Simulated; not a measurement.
# Si: a line through a two-coordinate scan, part 2 of 2

How does the energy of Si (I4/mmm, No. 139; 8 atoms in the cell) vary with amplitude of mode 4 (121 cm⁻¹), at amplitude of mode 7 (135 cm⁻¹) = −0.170 Å?

DFT PBEsol, scalar-relativistic, plane waves, PAW. The steps go on from the part before.

## Step 8: The run at (−0.177 Å, −0.170 Å)

The input, input.yaml:

```yaml
crystal:
  lattice:
    - [0.0, 0.0, 3.8373624245]
    - [3.3221878745, -3.3221878745, -1.9186812122]
    - [6.644375749, 6.644375749, 0.0]
  atoms:
    - { symbol: Si, position: [-0.047933508, 0.0, 0.1787304307] }
    - { symbol: Si, position: [0.4594352213, 0.0, 0.6787304307] }
    - { symbol: Si, position: [0.4594352213, 0.0, 0.3212695693] }
    - { symbol: Si, position: [-0.047933508, 0.0, 0.8212695693] }
    - { symbol: Si, position: [0.8194453997, 0.6425391386, 0.0] }
    - { symbol: Si, position: [0.4115920256, 0.6425391386, 0.5] }
    - { symbol: Si, position: [0.1769062611, 0.3574608614, 0.0] }
    - { symbol: Si, position: [0.769052887, 0.3574608614, 0.5] }
basis:
  ecutwfc: 420
kpoints:
  mp_grid: { grid: [10, 10, 4] }
hamiltonian:
  xc: pbesol
  pseudopotentials: { kind: paw, paw: { folder: soft_1 } }
scf:
  occupations: { method: gaussian, width: 0.03 }
output:
  forces: true
  stress: true
  eigenvalues: true
  write_density: true
  write_potential: true
  elf: true
  volumetric_format: npy
```

Run with:

```sh
$ dft run input.yaml --threads 2 --pin off --max-ram 4096MiB --backend cpu --events-out ev --progress --plain --runs-dir out
```

The log of the run, cut to the lines that bear on the results:

```text
[...]
SCF converged after 8 iterations
Free energy (F): -4970.720035 eV
[...]
E sigma→0 (E₀):  -4970.719855 eV
Entropy (-TS):   -0.000360 eV (-0.045 meV/atom)
Fermi energy:    5.845929 eV
[...]
--- Forces (eV/Å), atoms counted from 1 ---
  atom   1  Si    -0.09126802    -0.09126802     0.37996680
  atom   2  Si    -0.31510242    -0.31510242     0.41164525
  atom   3  Si     0.31510242     0.31510242     0.41164525
  atom   4  Si     0.09126802     0.09126802     0.37996680
  atom   5  Si     0.04567982    -0.04567982    -0.08110950
  atom   6  Si     0.32844430    -0.32844430    -0.71048889
  atom   7  Si    -0.04567982     0.04567982    -0.08110950
  atom   8  Si    -0.32844430     0.32844430    -0.71048889
[...]
--- Stress (GPa, compression-positive) ---
       -1.373849       0.032931      -0.000000
        0.032931      -1.373849       0.000000
       -0.000000       0.000000      -0.726005
  P = ⅓ Tr σ = -1.1579 GPa (-11.579 kbar)
--- Band table (eV; the first three rows and the last of 93) ---
  k-point 0: bands = ["-6.2619", "-5.2354", "-4.3404", "-2.0580", "0.2804", "0.2887", "0.5088", "0.9432", "2.0956", "2.9996", "3.8091", "3.9040", "4.1719", "4.2992", "4.3170", "5.4188", "6.9230", "7.2736", "7.2832", "7.4679", "7.6328", "7.7770", "8.0345", "8.0547"]
[...]
```

Run time: 43 s. Hardware: 2 threads of Arm Neoverse N1, shared host; peak memory 0.56 GiB.

Axes a, b and c in the maps are those of this run's conventional cell (a, b, c = 9.397, 9.397, 3.837 Å).

Density in a lattice plane of the grid's cell (edges 9.40 and 3.84 Å, at 0.000 of the third edge), which holds Si.

Ten even steps from ' ' (0.02 e/Å³) to '@' (0.59 e/Å³):
```
::--++==--==##++::..          ..::++##==--==++--
....::==**@@@@##==::..........::==##@@@@**==::..
      ::==##@@##++++==--::--==++++##@@##==::    
        ::++**--::++**--::--**++::--**++::      
      ..::++##==--==++::..::++==--==##++::..    
    ..::==**@@@@**==::..  ..::==**@@@@**==::..  
..::==++++##%%**--..          ..--**%%##++++==::
--==**++::--**==::              ::==**--::++**==
```
Columns run along the first of these edges and rows up along the second, over one cell in 24 and 8 even steps from the bottom left corner. Atoms in the plane (fractional): Si at (0.18, 0.95), Si at (0.68, 0.46), Si at (0.32, 0.46), Si at (0.82, 0.95).

ELF in the same plane.

Ten even steps from ' ' (0.01) to '@' (0.95):
```
::--**--==++####==..          ..==####++==--**--
..::==++##@@@@@@**--::......::--**@@@@@@##++==::
    ..==##@@@@##====++--::--++====##@@@@##==..  
      ..==##**--====**==::==**====--**##==..    
      ..==####++====**--..--**====++####==..    
  ..::==**@@@@@@%%**==..  ..==**%%@@@@@@**==::..
..::++====%%@@@@%%++::      ::++%%@@@@%%====++::
::==**====--**##==..          ..==##**--====**==
```
Columns run along the first of these edges and rows up along the second, over one cell in 24 and 8 even steps from the bottom left corner. Atoms in the plane (fractional): Si at (0.18, 0.95), Si at (0.68, 0.46), Si at (0.32, 0.46), Si at (0.82, 0.95).

Both are smooth fields of the valence electrons: close to the nuclei they are not physical.

Maxima of ELF outside the ion cores: 0.95 on the Si–Si line, 1.2 Å from Si.

Energy on the map's scale: 0.35 eV.

## Step 9: Point (−0.088 Å, −0.170 Å)

The input, input.yaml:

```yaml
crystal:
  lattice:
    - [0.0, 0.0, 3.8373624245]
    - [3.3221878745, -3.3221878745, -1.9186812122]
    - [6.644375749, 6.644375749, 0.0]
  atoms:
    - { symbol: Si, position: [-0.0460913257, 0.0, 0.1787304307] }
    - { symbol: Si, position: [0.457593039, 0.0, 0.6787304307] }
    - { symbol: Si, position: [0.457593039, 0.0, 0.3212695693] }
    - { symbol: Si, position: [-0.0460913257, 0.0, 0.8212695693] }
    - { symbol: Si, position: [0.8424820562, 0.6425391386, 0.0] }
    - { symbol: Si, position: [0.3885553691, 0.6425391386, 0.5] }
    - { symbol: Si, position: [0.1999429176, 0.3574608614, 0.0] }
    - { symbol: Si, position: [0.7460162305, 0.3574608614, 0.5] }
basis:
  ecutwfc: 420
kpoints:
  mp_grid: { grid: [10, 10, 4] }
hamiltonian:
  xc: pbesol
  pseudopotentials: { kind: paw, paw: { folder: soft_1 } }
scf:
  occupations: { method: gaussian, width: 0.03 }
output:
  forces: true
  stress: true
  eigenvalues: true
```

Run with:

```sh
$ dft run input.yaml --threads 2 --pin off --max-ram 4096MiB --backend cpu --events-out ev --progress --plain --runs-dir out
```

The log of the run, cut to the lines that bear on the results:

```text
[...]
SCF converged after 8 iterations
Free energy (F): -4970.804070 eV
[...]
E sigma→0 (E₀):  -4970.803953 eV
Entropy (-TS):   -0.000232 eV (-0.029 meV/atom)
Fermi energy:    5.900275 eV
[...]
--- Forces (eV/Å), atoms counted from 1 ---
  atom   1  Si    -0.11820981    -0.11820981     0.37588135
  atom   2  Si    -0.23271045    -0.23271045     0.39468201
  atom   3  Si     0.23271045     0.23271045     0.39468201
  atom   4  Si     0.11820981     0.11820981     0.37588135
  atom   5  Si     0.10017558    -0.10017558    -0.22478855
  atom   6  Si     0.24449774    -0.24449774    -0.54577376
  atom   7  Si    -0.10017558     0.10017558    -0.22478855
  atom   8  Si    -0.24449774     0.24449774    -0.54577376
[...]
--- Stress (GPa, compression-positive) ---
       -1.300235       0.016787      -0.000000
        0.016787      -1.300235       0.000000
       -0.000000       0.000000      -0.565095
  P = ⅓ Tr σ = -1.0552 GPa (-10.552 kbar)
--- Band table (eV; the first three rows and the last of 93) ---
  k-point 0: bands = ["-6.2647", "-5.2405", "-4.3401", "-2.0544", "0.2753", "0.2774", "0.5017", "0.9269", "2.0814", "2.9949", "3.8024", "3.9093", "4.1727", "4.3040", "4.3090", "5.3919", "7.0588", "7.2941", "7.2966", "7.3348", "7.6177", "7.7645", "8.0509"]
[...]
```

Wall time 30 s (2 threads of Arm Neoverse N1, shared host); peak memory 0.55 GiB.

Energy on the map's scale: 0.27 eV.

## Step 10: The run at (0.000 Å, −0.170 Å)

The input, input.yaml:

```yaml
crystal:
  lattice:
    - [0.0, 0.0, 3.8373624245]
    - [3.3221878745, -3.3221878745, -1.9186812122]
    - [6.644375749, 6.644375749, 0.0]
  atoms:
    - { symbol: Si, position: [-0.0442491433, 0.0, 0.1787304307] }
    - { symbol: Si, position: [0.4557508567, 0.0, 0.6787304307] }
    - { symbol: Si, position: [0.4557508567, 0.0, 0.3212695693] }
    - { symbol: Si, position: [-0.0442491433, 0.0, 0.8212695693] }
    - { symbol: Si, position: [0.8655187126, 0.6425391386, 0.0] }
    - { symbol: Si, position: [0.3655187126, 0.6425391386, 0.5] }
    - { symbol: Si, position: [0.222979574, 0.3574608614, 0.0] }
    - { symbol: Si, position: [0.722979574, 0.3574608614, 0.5] }
basis:
  ecutwfc: 420
kpoints:
  mp_grid: { grid: [10, 10, 4] }
hamiltonian:
  xc: pbesol
  pseudopotentials: { kind: paw, paw: { folder: soft_1 } }
scf:
  occupations: { method: gaussian, width: 0.03 }
output:
  forces: true
  stress: true
  eigenvalues: true
```

Run with:

```sh
$ dft run input.yaml --threads 2 --pin off --max-ram 4096MiB --backend cpu --events-out ev --progress --plain --runs-dir out
```

The log of the run, cut to the lines that bear on the results:

```text
Warning: <dir> the record states the generating functional pbe (its physics header spells it `PBE`), which answers neither for hamiltonian.xc's functional nor for the pbesol family's — results may be inconsistent (PPs are generated against a specific XC)
Warning: RAYON_NUM_THREADS=2 ignored (pool sized by the plan → 2); use --threads N
[...]
[... 3 set-up lines as earlier in the session ...]
[...]
Crystal: 8 atoms, lattice volume = 169.411 Å³
Basis set: ecut = 420 eV, 3315 PW (Γ), exchange–correlation on 54×72×128 points (8 copies of the dense FFT grid, shifted against one another)
Bands: 24, of which v1, the nominal top of the filled ones, is band 16 counted from 1 (15 counted from 0)
Symmetry: 8 space group operations
Space group: I-42m (ITA 121), of the structure as read, at distance tolerance 5.5e-5 Å
k-points: 93 of 400 (time reversal used)
[...]
SCF iter   1: F=—  HF=-4971.801434 eV  |F-HF|=—  |Δ(HF+E_count)|=         —  Δρ=4.39e-2  dr2=3.22e0  ethr=3.10e-3  ⟨swp⟩=8.3  Hψ=14485  notcnv=0
[...]
SCF iter   7: F=-4970.832374 eV  HF=-4970.832374 eV  |F-HF|=2.78e-8  |Δ(HF+E_count)|=   1.53e-6  Δρ=3.73e-6  dr2=4.99e-8  ethr=3.13e-10  ⟨swp⟩=12.2  Hψ=12800  notcnv=0
[...]
SCF converged after 7 iterations
Free energy (F): -4970.832374 eV
[...]
E sigma→0 (E₀):  -4970.832257 eV
Entropy (-TS):   -0.000235 eV (-0.029 meV/atom)
Fermi energy:    5.912985 eV
[...]
--- Forces (eV/Å), atoms counted from 1 ---
  atom   1  Si    -0.16677122    -0.16677122     0.38140802
  atom   2  Si    -0.16677122    -0.16677122     0.38140802
  atom   3  Si     0.16677122     0.16677122     0.38140802
  atom   4  Si     0.16677122     0.16677122     0.38140802
  atom   5  Si     0.16674078    -0.16674078    -0.38141001
  atom   6  Si     0.16674078    -0.16674078    -0.38141001
  atom   7  Si    -0.16674078     0.16674078    -0.38141001
  atom   8  Si    -0.16674078     0.16674078    -0.38141001
[...]
--- Stress (GPa, compression-positive) ---
       -1.271970       0.000103      -0.000000
        0.000103      -1.271970       0.000000
       -0.000000       0.000000      -0.509633
  P = ⅓ Tr σ = -1.0179 GPa (-10.179 kbar)
--- Band table (eV; the first three rows and the last of 93) ---
[... band rows left out ...]
[...]
```

Wall time 29 s (2 threads of Arm Neoverse N1, shared host); peak memory 0.55 GiB.

That is 0.24 eV from the zero.

## Step 11: What came out

What follows sums up all 2 parts.

```
amplitude of mode 4 (121 cm⁻¹), largest displacement (Å)  step  energy (eV)  slope (eV per Å)  pressure (GPa)  largest force on an atom (eV/Å)
                                                  −0.442     3         0.91             −2.92           −1.80                             1.43
                                                  −0.354     5         0.68             −2.39           −1.54                             1.25
                                                  −0.265     7         0.49             −1.82           −1.33                             1.04
                                                  −0.177     8         0.35             −1.25           −1.16                             0.85
                                                  −0.088     9         0.27             −0.64           −1.05                             0.65
                                                   0.000    10         0.24              0.00           −1.02                             0.45
                                                   0.088     –         0.27              0.64           −1.05                             0.65
                                                   0.177     –         0.35              1.25           −1.16                             0.85
                                                   0.265     –         0.49              1.82           −1.33                             1.04
                                                   0.354     –         0.68              2.39           −1.54                             1.25
                                                   0.442     –         0.91              2.92           −1.80                             1.43
```

Energies count from the relaxed high-symmetry cell. Rows without a step come from runs not printed here or follow by symmetry. Slopes come from the forces (and the stress, where the cell changes), not from differences of energies.

| run | outcome |
| --- | --- |
| step 4, run with chi_scale 0.1, ecutwfc left out (against step 3) | 0.0 meV/atom |
| step 6, run with ecutwfc 40.4 Ry (against step 5) | -0.3 meV/atom |

In words: The lowest point computed on the line is at 0.000 Å, 0.24 eV from the zero. A fit to energies and slopes at the lowest point and its two neighbours puts the minimum at 0.0000 Å, with a curvature of about 7.3 eV per Å². The highest point computed, at −0.442 Å, lies 0.67 eV above the lowest. This is one cut through a surface in two coordinates; the map's lowest point lies off it. The gap on the mesh closes on part of the grid.
